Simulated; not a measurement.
**SnSe: from bands to localised orbitals**

Where do the localised orbitals of SnSe sit, how far are they spread, and how do the settings change that? The runs, in order: PBE, anion s p, 2×4×4; PBE, anion s p, 2×6×6; PBE, anion p, 2×4×4; PBE, all s p, disentangled, 2×4×4; r2SCAN, anion s p, 2×4×4; r2SCAN, anion p, 2×4×4 (level, trial orbitals, Wannier mesh).

The COD entry's cell or inner coordinates are ideal or old and differ from later refinements, so a difference from it is no clean test against experiment.

Computed with an electronic-structure code (plane waves, PAW, unless a step's input says otherwise).

5 further runs of the same task are left out: 5 that didn't finish.

### 1 The structure to begin with

Symmetry: Pnma, No. 62, orthorhombic system. The conventional cell has a = 11.579 Å, b = 4.127 Å, c = 4.567 Å, α = 90.00°, β = 90.00°, γ = 90.00°. Sn (site symmetry m) is surrounded by 3 Se at 2.75 to 2.77 Å. Se (site symmetry m) has 3 Sn at 2.75 to 2.77 Å as nearest neighbours.

As a file:

```cif
data_structure
_symmetry_space_group_name_H-M 'P 1'
_symmetry_Int_Tables_number 1
_cell_length_a 11.5795
_cell_length_b 4.1271
_cell_length_c 4.5667
_cell_angle_alpha 90.000
_cell_angle_beta 90.000
_cell_angle_gamma 90.000
_cell_volume 218.24
loop_
_atom_site_label
_atom_site_type_symbol
_atom_site_fract_x
_atom_site_fract_y
_atom_site_fract_z
_atom_site_occupancy
Sn1 Sn 0.11879 0.25000 0.11294 1
Sn2 Sn 0.38121 0.75000 0.61294 1
Sn3 Sn 0.61879 0.25000 0.38706 1
Sn4 Sn 0.88121 0.75000 0.88706 1
Se1 Se 0.35315 0.25000 0.01199 1
Se2 Se 0.14685 0.75000 0.51199 1
Se3 Se 0.85315 0.25000 0.48801 1
Se4 Se 0.64685 0.75000 0.98801 1
```

The cell was relaxed beforehand with r2SCAN+rVV10; those runs aren't shown. No run includes spin-orbit coupling, which matters for Sn.

### 2 PBE, anion s p, 2×4×4

input.yaml

```yaml
crystal:
  lattice:
    - [11.57949627, 0.0, 0.0]
    - [0.0, 4.127146062, 0.0]
    - [0.0, 0.0, 4.5666931555]
  atoms:
    - { symbol: Sn, position: [0.1187874251, 0.25, 0.112935463] }
    - { symbol: Sn, position: [0.3812125749, 0.75, 0.612935463] }
    - { symbol: Sn, position: [0.6187874251, 0.25, 0.387064537] }
    - { symbol: Sn, position: [0.8812125749, 0.75, 0.887064537] }
    - { symbol: Se, position: [0.3531524639, 0.25, 0.0119862543] }
    - { symbol: Se, position: [0.1468475361, 0.75, 0.5119862543] }
    - { symbol: Se, position: [0.8531524639, 0.25, 0.4880137457] }
    - { symbol: Se, position: [0.6468475361, 0.75, 0.9880137457] }
kpoints:
  mp_grid: { grid: [2, 6, 4] }
  band_path:
    path:
      - [[0.0, 0.0, 0.0], [0.5, 1.888741345827e-34, 9.66553399541e-34], [0.5, 0.5, 2.377217449564e-33], [-1.164326557611e-50, 0.5, 1.410664050023e-33], [0.0, 0.0, 0.0], [-1.332139501875e-50, -1.085672992919e-49, 0.5], [0.5, 1.888741345827e-34, 0.5], [0.5, 0.5, 0.5], [-4.489143195195e-49, 0.5, 0.5], [-1.332139501875e-50, -1.085672992919e-49, 0.5]]
      - [[0.5, 1.888741345827e-34, 9.66553399541e-34], [0.5, 1.888741345827e-34, 0.5]]
      - [[-1.164326557611e-50, 0.5, 1.410664050023e-33], [-4.489143195195e-49, 0.5, 0.5]]
      - [[0.5, 0.5, 2.377217449564e-33], [0.5, 0.5, 0.5]]
    npoints: 10
hamiltonian:
  xc: pbe
scf:
  occupations: { method: fixed }
  n_extra_bands: 6
output:
  forces: false
  stress: false
  eigenvalues: true
  wannier:
    kmesh: [2, 4, 4]
    projections: [{ species: Se, l: s, shell: 4 }, { species: Se, l: p, shell: 4 }]
    minimise: true
    write_hr: true
    conv_tol: 1.0e-08
    max_iter: 3000
```

Started as:

```bash
> dft run input.yaml --threads 4 --pin off --max-ram 5529MiB --backend cpu --events-out ev --progress --plain --runs-dir out
```

Output:

```text
Warning: RAYON_NUM_THREADS=4 ignored (pool sized by the plan → 4); use --threads N
scf.n_extra_bands = 6 over 60 filled bands (N_el = 120.0): the run solves 66 bands
Engine: dft, aarch64-unknown-linux-gnu
Pseudopotentials: kind: paw
Pseudopotential: Sn, paw, valence charge 14, recommended cutoff 420 eV (normal), Sn.paw
Pseudopotential: Se, paw, valence charge 16, recommended cutoff 420 eV (normal), Se.paw
Functional definition: PBE
  parameter kappa = 0.804
  parameter beta = 0.06672455060314922
  exchange = pbe_x(kappa = kappa, mu = beta*pi^2/3)
  correlation = pbe_c(beta = beta)
Crystal: 8 atoms, lattice volume = 218.244 Å³
Basis set: ecut = 420 eV, 4269 PW (Γ)
Bands: 66, of which v1, the nominal top of the filled ones, is band 60 counted from 1 (59 counted from 0)
Symmetry: 8 space group operations
Space group: Pnma (ITA 62), of the structure as read, at distance tolerance 6.0e-5 Å
k-points: 24 of 48
Non-local potential: Sn, projectors of the file, l = 0: 2, l = 1: 2, l = 2: 2, l = 3: 2
Non-local potential: Se, projectors of the file, l = 0: 2, l = 1: 2, l = 2: 3, l = 3: 1
PAW form: soft (Blöchl's): semilocal exchange-correlation on the pseudo side does not see the compensation charge
PAW one-centre angular grid: Sn, 590 points (default); XC on 64 Gauss nodes
PAW one-centre angular grid: Se, 590 points (default); XC on 64 Gauss nodes
Initial density: superposition of atomic densities (neutral atoms: chi_scale 0, normalization atom), corrected by the library's trained network
Initial wavefunctions: pseudopotential atomic-orbital guess
Functional: x = pbe(κ = 0.804, μ = 0.2195149727645171), c = pbe(β = 0.06672455060314922)
SCF iter   1: F=—  HF=-45976.597721 eV  |F-HF|=—  |Δ(HF+E_count)|=         —  Δρ=1.36e-3  dr2=5.66e-3  ethr=1.77e-3  ⟨swp⟩=4.8  Hψ=5185  notcnv=0  defer=80
preconditioner: auto → Resta (q_TF=auto, 2.469 Å⁻¹)  ε∞=3.0  [insulator: Δε(μ)=0.777 eV  Ē_g=15.706 eV  n_scr=56 (ndim 8)  ℏωp=22.5 eV  f_vac=0.002  ε∞_Penn≈3.0]
SCF iter   2: F=—  HF=-45976.594645 eV  |F-HF|=—  |Δ(HF+E_count)|=   3.08e-3  Δρ=6.67e-4  dr2=9.04e-4  ethr=4.71e-6  ⟨swp⟩=2.2  Hψ=3376  notcnv=0  defer=90
SCF iter   3: F=—  HF=-45976.594938 eV  |F-HF|=—  |Δ(HF+E_count)|=   2.93e-4  Δρ=2.75e-4  dr2=1.34e-4  ethr=7.53e-7  ⟨swp⟩=2.0  Hψ=2555  notcnv=0  defer=90
SCF iter   4: F=—  HF=-45976.595036 eV  |F-HF|=—  |Δ(HF+E_count)|=   9.74e-5  Δρ=8.85e-5  dr2=1.60e-5  ethr=1.11e-7  ⟨swp⟩=2.0  Hψ=1925  notcnv=0  defer=57
SCF iter   5: F=—  HF=-45976.595100 eV  |F-HF|=—  |Δ(HF+E_count)|=   6.46e-5  Δρ=1.93e-5  dr2=1.10e-6  ethr=1.33e-8  ⟨swp⟩=2.0  Hψ=2981  notcnv=0  defer=43
SCF iter   6: F=—  HF=-45976.595100 eV  |F-HF|=—  |Δ(HF+E_count)|=   5.32e-7  Δρ=9.73e-6  dr2=1.58e-7  ethr=9.15e-10  ⟨swp⟩=2.0  Hψ=2981  notcnv=0  defer=43
SCF iter   7: F=-45976.595100 eV  HF=-45976.595100 eV  |F-HF|=6.84e-10  |Δ(HF+E_count)|=   2.06e-7  Δρ=2.29e-6  dr2=1.07e-8  ethr=8.33e-11  ⟨swp⟩=9.0  Hψ=5314  notcnv=0
SCF 1 converged in 7 iterations: F = -45976.595100 eV  dr2 = 1.07e-8
NSCF: frozen V_eff on 124 k-points
NSCF: frozen V_eff on 20 k-points
the Wannier pass solved 20 of the 32 points of its mesh, and has the states at the others by symmetry: states obtained by the crystal's operations at points that were solved too leave a residual of 3.64e-13 eV (read by the count's bands and the next), within 1.67e-5 eV
SCF converged after 7 iterations
Free energy (F): -45976.595100 eV
Harris-Foulkes:  -45976.595100 eV  (|F-HF|=6.84e-10)
Internal energy: -45976.595100 eV  (E = F + TS)
E sigma→0 (E₀):  -45976.595100 eV
Fermi energy:    8.515348 eV
--- Per-component energies (eV) ---
  E_band       = -1913.862523
  E_kinetic    = 1216.814820
  E_local      = -13507.347929  (includes V_loc(G=0)·N_el)
  E_nonlocal   = -2513.902420
  E_hartree    = 7099.147655
  E_xc         = -1949.910763
  E_vxc        = -779.253482  (∫ρ·V_xc dr)
  E_paw        = -24180.189563  (= ΣΔE_a)
  E_vpaw       = -528.466642  (= ΣTr[D̂ρ^β])
  E_aug_tail   = -0.002349  (compensation charges beyond the density's cutoff)
  E_ewald      = -12141.204550
  E_smearing   = -0.000000  (= −TS)
  E_closure    = -0.000000  (closes the sum)
  Σ components = -45976.595100   (vs F -45976.595100, Δ=0.00e0)
--- Band table (eV; the first three rows and the last of 24) ---
  k-point 0: bands = ["-38.6696", "-38.6696", "-38.6695", "-38.6695", "-38.6680", "-38.6680", "-38.6678", "-38.6678", "-38.6417", "-38.6416", "-38.6416", "-38.6415", "-38.6380", "-38.6379", "-38.6379", "-38.6378", "-38.6298", "-38.6297", "-38.6296", "-38.6295", "-12.6254", "-12.6122", "-12.6093", "-12.6033", "-12.6030", "-12.5999", "-12.5981", "-12.5953", "-12.5858", "-12.5819", "-12.5809", "-12.5754", "-12.5696", "-12.5695", "-12.5479", "-12.5450", "-12.5397", "-12.5376", "-12.5357", "-12.5282", "-5.0374", "-4.7394", "-4.0061", "-3.5863", "1.4989", "2.4717", "3.1684", "3.7692", "3.9751", "5.3311", "5.4766", "5.5147", "5.6818", "5.9474", "6.5910", "6.8490", "7.1802", "7.6348", "7.9678", "8.3494", "9.4911", "11.4175", "11.5037", "11.5582", "11.8114", "12.1585"]
  k-point 1: bands = ["-38.6696", "-38.6695", "-38.6695", "-38.6695", "-38.6680", "-38.6679", "-38.6678", "-38.6678", "-38.6417", "-38.6416", "-38.6416", "-38.6415", "-38.6380", "-38.6379", "-38.6379", "-38.6378", "-38.6298", "-38.6297", "-38.6296", "-38.6295", "-12.6222", "-12.6107", "-12.6107", "-12.6050", "-12.6036", "-12.6027", "-12.5986", "-12.5964", "-12.5811", "-12.5811", "-12.5764", "-12.5758", "-12.5704", "-12.5676", "-12.5481", "-12.5435", "-12.5419", "-12.5388", "-12.5346", "-12.5294", "-4.8083", "-4.5272", "-4.0238", "-3.6785", "0.9218", "2.0453", "2.1134", "2.9902", "4.1497", "5.7217", "5.8582", "6.2515", "6.4096", "6.6638", "6.7475", "7.2146", "7.4151", "7.6232", "8.2361", "8.4631", "9.8597", "10.0437", "10.9017", "11.0955", "11.4244", "11.8590"]
  k-point 2: bands = ["-38.6696", "-38.6696", "-38.6695", "-38.6695", "-38.6679", "-38.6679", "-38.6679", "-38.6679", "-38.6416", "-38.6416", "-38.6415", "-38.6415", "-38.6380", "-38.6380", "-38.6379", "-38.6379", "-38.6297", "-38.6297", "-38.6296", "-38.6296", "-12.6155", "-12.6155", "-12.6068", "-12.6068", "-12.6060", "-12.6060", "-12.5984", "-12.5984", "-12.5788", "-12.5788", "-12.5735", "-12.5735", "-12.5685", "-12.5685", "-12.5459", "-12.5459", "-12.5410", "-12.5410", "-12.5320", "-12.5320", "-4.3085", "-4.3085", "-4.0450", "-4.0450", "0.8544", "0.8544", "2.0894", "2.0894", "5.1197", "5.1197", "6.5956", "6.5956", "6.8965", "6.8965", "7.2945", "7.2945", "7.8131", "7.8131", "8.5153", "8.5153", "10.0048", "10.0048", "10.4892", "10.4892", "10.6966", "10.6966"]
  k-point 23: bands = ["-38.6696", "-38.6696", "-38.6696", "-38.6696", "-38.6677", "-38.6677", "-38.6677", "-38.6677", "-38.6416", "-38.6416", "-38.6416", "-38.6416", "-38.6380", "-38.6380", "-38.6380", "-38.6380", "-38.6296", "-38.6296", "-38.6296", "-38.6296", "-12.6225", "-12.6225", "-12.6225", "-12.6225", "-12.5928", "-12.5928", "-12.5928", "-12.5928", "-12.5793", "-12.5793", "-12.5793", "-12.5793", "-12.5562", "-12.5562", "-12.5562", "-12.5562", "-12.5321", "-12.5321", "-12.5321", "-12.5321", "-3.7681", "-3.7681", "-3.7681", "-3.7681", "1.9223", "1.9223", "1.9223", "1.9223", "4.2901", "4.2901", "4.2901", "4.2901", "5.0598", "5.0598", "5.0598", "5.0598", "7.2378", "7.2378", "7.2378", "7.2378", "11.1592", "11.1592", "11.1592", "11.1592", "13.2632", "13.2632"]
Wannier search: line search 1 of at most 3000: gauge-dependent spread (as the search counts it) 10.3957173 Å², largest recent change 2.9e0 Å² and fall left 5.4e-2 Å² against conv_tol 1.0e-8 Å², 0 stops escaped
```

Wall time 24 s (4 threads of Arm Neoverse V1, shared host); peak memory 1.1 GiB.

wannier.win names the bands that the functions span: 41-44, 49-60 (counted from 1; 60 are filled).

The head of wannier.spreads.toml:

```toml
omega_i_ang2 = 55.91942168029669
omega_d_ang2 = 0.3109065663426987
omega_od_ang2 = 5.891565699088024
omega_total_ang2 = 62.121893945727415
least_projectability = 0.20781447408970222
b_vectors_match_mmn = true
n_iter = 32
converged = true
rejected_fitted_steps = 1
```

The functions (centres in Å, on-site energies from the top of the filled bands):

| n | x | y | z | spread (Å²) | on-site (eV) | nearest atoms | distance (Å) |
| --- | --- | --- | --- | --- | --- | --- | --- |
| 1 | 4.361 | 1.032 | 0.407 | 3.204 | -7.158 | Se5 | 0.44 |
| 2 | 1.429 | 3.095 | 2.691 | 3.204 | -7.158 | Se6 | 0.44 |
| 3 | 10.151 | 1.032 | 1.876 | 3.204 | -7.158 | Se7 | 0.44 |
| 4 | 7.219 | 3.095 | 4.159 | 3.204 | -7.158 | Se8 | 0.44 |
| 5 | 4.155 | 0.337 | -0.604 | 4.077 | -4.249 | Se5 | 0.96 |
| 6 | 3.072 | 1.032 | 0.154 | 4.172 | -3.872 | Se5 | 1.02 |
| 7 | 4.155 | 1.727 | -0.604 | 4.077 | -4.249 | Se5 | 0.96 |
| 8 | 1.635 | 2.400 | 1.680 | 4.077 | -4.249 | Se6 | 0.96 |
| 9 | 2.718 | 3.095 | 2.438 | 4.172 | -3.872 | Se6 | 1.02 |
| 10 | 1.635 | 3.790 | 1.680 | 4.077 | -4.249 | Se6 | 0.96 |
| 11 | 9.944 | 0.337 | 2.887 | 4.077 | -4.249 | Se7 | 0.96 |
| 12 | 8.862 | 1.032 | 2.129 | 4.172 | -3.872 | Se7 | 1.02 |
| 13 | 9.944 | 1.727 | 2.887 | 4.077 | -4.249 | Se7 | 0.96 |
| 14 | 7.425 | 3.790 | 5.170 | 4.077 | -4.249 | Se8 | 0.96 |
| 15 | 8.507 | 3.095 | 4.412 | 4.172 | -3.872 | Se8 | 1.02 |
| 16 | 7.425 | 2.400 | 5.170 | 4.077 | -4.249 | Se8 | 0.96 |

The largest hoppings ⟨m, 0|H|n, R⟩, one of each Hermitian pair (signs follow the phases of the functions):

| m | n | R | distance (Å) | t (eV) |
| --- | --- | --- | --- | --- |
| 4 | 16 | 0 0 0 | 1.24 | 3.094 |
| 3 | 13 | 0 0 0 | 1.24 | -3.094 |
| 2 | 10 | 0 0 0 | 1.24 | -3.094 |
| 1 | 7 | 0 0 0 | 1.24 | -3.094 |
| 2 | 8 | 0 0 0 | 1.24 | 3.094 |
| 1 | 5 | 0 0 0 | 1.24 | 3.094 |
| 3 | 11 | 0 0 0 | 1.24 | -3.094 |
| 4 | 14 | 0 0 0 | 1.24 | -3.094 |
| 1 | 6 | 0 0 0 | 1.31 | 2.868 |
| 4 | 15 | 0 0 0 | 1.31 | -2.868 |
| 2 | 9 | 0 0 0 | 1.31 | -2.868 |
| 3 | 12 | 0 0 0 | 1.31 | 2.868 |
| 11 | 13 | 0 0 0 | 1.39 | -1.915 |
| 8 | 10 | 0 0 0 | 1.39 | 1.915 |

Interpolated bands at the corners of the path, eV from the top of the filled bands (the lowest 8 left out):

| point | e9 | e10 | e11 | e12 | e13 | e14 | e15 | e16 |
| --- | --- | --- | --- | --- | --- | --- | --- | --- |
| Γ | -2.96 | -2.69 | -2.05 | -1.79 | -1.46 | -1.00 | -0.67 | -0.29 |
| X | -2.76 | -2.76 | -1.99 | -1.99 | -1.70 | -1.70 | -0.44 | -0.44 |
| S | -2.08 | -2.08 | -2.08 | -2.08 | -1.09 | -1.09 | -1.09 | -1.09 |
| Y | -2.24 | -2.24 | -1.72 | -1.72 | -0.95 | -0.95 | -0.93 | -0.93 |
| Γ | -2.96 | -2.69 | -2.05 | -1.79 | -1.46 | -1.00 | -0.67 | -0.29 |
| Z | -1.74 | -1.74 | -1.34 | -1.34 | -0.82 | -0.82 | -0.12 | -0.12 |
| U | -2.03 | -2.03 | -1.75 | -1.75 | -0.50 | -0.50 | -0.14 | -0.14 |
| R | -3.58 | -3.58 | -3.58 | -3.58 | -1.40 | -1.40 | -1.40 | -1.40 |
| T | -3.50 | -3.50 | -3.03 | -3.03 | -2.11 | -2.11 | -1.30 | -1.30 |
| Z | -1.74 | -1.74 | -1.34 | -1.34 | -0.82 | -0.82 | -0.12 | -0.12 |
| X | -2.76 | -2.76 | -1.99 | -1.99 | -1.70 | -1.70 | -0.44 | -0.44 |
| U | -2.03 | -2.03 | -1.75 | -1.75 | -0.50 | -0.50 | -0.14 | -0.14 |
| Y | -2.24 | -2.24 | -1.72 | -1.72 | -0.95 | -0.95 | -0.93 | -0.93 |
| T | -3.50 | -3.50 | -3.03 | -3.03 | -2.11 | -2.11 | -1.30 | -1.30 |
| S | -2.08 | -2.08 | -2.08 | -2.08 | -1.09 | -1.09 | -1.09 | -1.09 |
| R | -3.58 | -3.58 | -3.58 | -3.58 | -1.40 | -1.40 | -1.40 | -1.40 |

Along the path each interpolated band stays within 0.00, 0.00, 0.00, 0.00, 0.06, 0.06, 0.13, 0.13, 0.07, 0.07, 0.08, 0.08 and so on, 0.20 at most for the rest, eV of the nearest computed level, from the lowest band up.

The least projectability is 0.21: some state is hardly reached by the trial orbitals.

### 3 PBE, anion s p, 2×6×6

input.yaml, as its differences from that of step 2:

```diff
@@ -33,3 +33,3 @@
   wannier:
-    kmesh: [2, 4, 4]
+    kmesh: [2, 6, 6]
     projections: [{ species: Se, l: s, shell: 4 }, { species: Se, l: p, shell: 4 }]
```

Started as:

```bash
> dft run input.yaml --threads 4 --pin off --max-ram 5529MiB --backend cpu --events-out ev --progress --plain --runs-dir out
```

Output, cut to the lines that bear on the results:

```text
Warning: RAYON_NUM_THREADS=4 ignored (pool sized by the plan → 4); use --threads N
scf.n_extra_bands = 6 over 60 filled bands (N_el = 120.0): the run solves 66 bands
[...]
[... 4 set-up lines as earlier in the session ...]
[...]
Crystal: 8 atoms, lattice volume = 218.244 Å³
[...]
SCF converged after 7 iterations
Free energy (F): -45976.595100 eV
[...]
E sigma→0 (E₀):  -45976.595100 eV
Fermi energy:    8.515348 eV
[...]
--- Band table (eV; the first three rows and the last of 24) ---
[...]
Wannier search: line search 1 of at most 3000: gauge-dependent spread (as the search counts it) 10.7034048 Å², largest recent change 3.5e0 Å² and fall left 4.6e-2 Å² against conv_tol 1.0e-8 Å², 0 stops escaped
```

Run time: 31 s. Hardware: 4 threads of Arm Neoverse V1, shared host; peak memory 1.1 GiB.

wannier.win names the bands that the functions span: 41-44, 49-60 (counted from 1; 60 are filled).

The head of wannier.spreads.toml:

```toml
omega_i_ang2 = 60.53835839617193
omega_d_ang2 = 0.3058425269084222
omega_od_ang2 = 5.34533677998854
omega_total_ang2 = 66.1895377030689
least_projectability = 0.20781447411931006
b_vectors_match_mmn = true
n_iter = 27
converged = true
rejected_fitted_steps = 1
```

The functions (centres in Å, on-site energies from the top of the filled bands):

| n | x | y | z | spread (Å²) | on-site (eV) | nearest atoms | distance (Å) |
| --- | --- | --- | --- | --- | --- | --- | --- |
| 1 | 4.359 | 1.032 | 0.390 | 3.385 | -7.167 | Se5 | 0.43 |
| 2 | 1.430 | 3.095 | 2.674 | 3.385 | -7.167 | Se6 | 0.43 |
| 3 | 10.149 | 1.032 | 1.893 | 3.385 | -7.167 | Se7 | 0.43 |
| 4 | 7.220 | 3.095 | 4.176 | 3.385 | -7.167 | Se8 | 0.43 |
| 5 | 4.154 | 0.331 | -0.605 | 4.417 | -4.253 | Se5 | 0.96 |
| 6 | 3.064 | 1.032 | 0.152 | 4.329 | -3.848 | Se5 | 1.03 |
| 7 | 4.154 | 1.732 | -0.605 | 4.417 | -4.253 | Se5 | 0.96 |
| 8 | 1.636 | 2.395 | 1.678 | 4.417 | -4.253 | Se6 | 0.96 |
| 9 | 2.726 | 3.095 | 2.435 | 4.329 | -3.848 | Se6 | 1.03 |
| 10 | 1.636 | 3.796 | 1.678 | 4.417 | -4.253 | Se6 | 0.96 |
| 11 | 9.943 | 1.732 | 2.889 | 4.417 | -4.253 | Se7 | 0.96 |
| 12 | 8.854 | 1.032 | 2.131 | 4.329 | -3.848 | Se7 | 1.03 |
| 13 | 9.943 | 0.331 | 2.889 | 4.417 | -4.253 | Se7 | 0.96 |
| 14 | 7.426 | 3.796 | 5.172 | 4.417 | -4.253 | Se8 | 0.96 |
| 15 | 8.516 | 3.095 | 4.415 | 4.329 | -3.848 | Se8 | 1.03 |
| 16 | 7.426 | 2.395 | 5.172 | 4.417 | -4.253 | Se8 | 0.96 |

Along the path each interpolated band stays within 0.00, 0.00, 0.00, 0.00, 0.03, 0.03, 0.04, 0.04, 0.05, 0.05, 0.05, 0.05 and so on, 0.09 at most for the rest, eV of the nearest computed level, from the lowest band up.

The least projectability is 0.21: some state is hardly reached by the trial orbitals.

(Continued in part 2 of 4.)
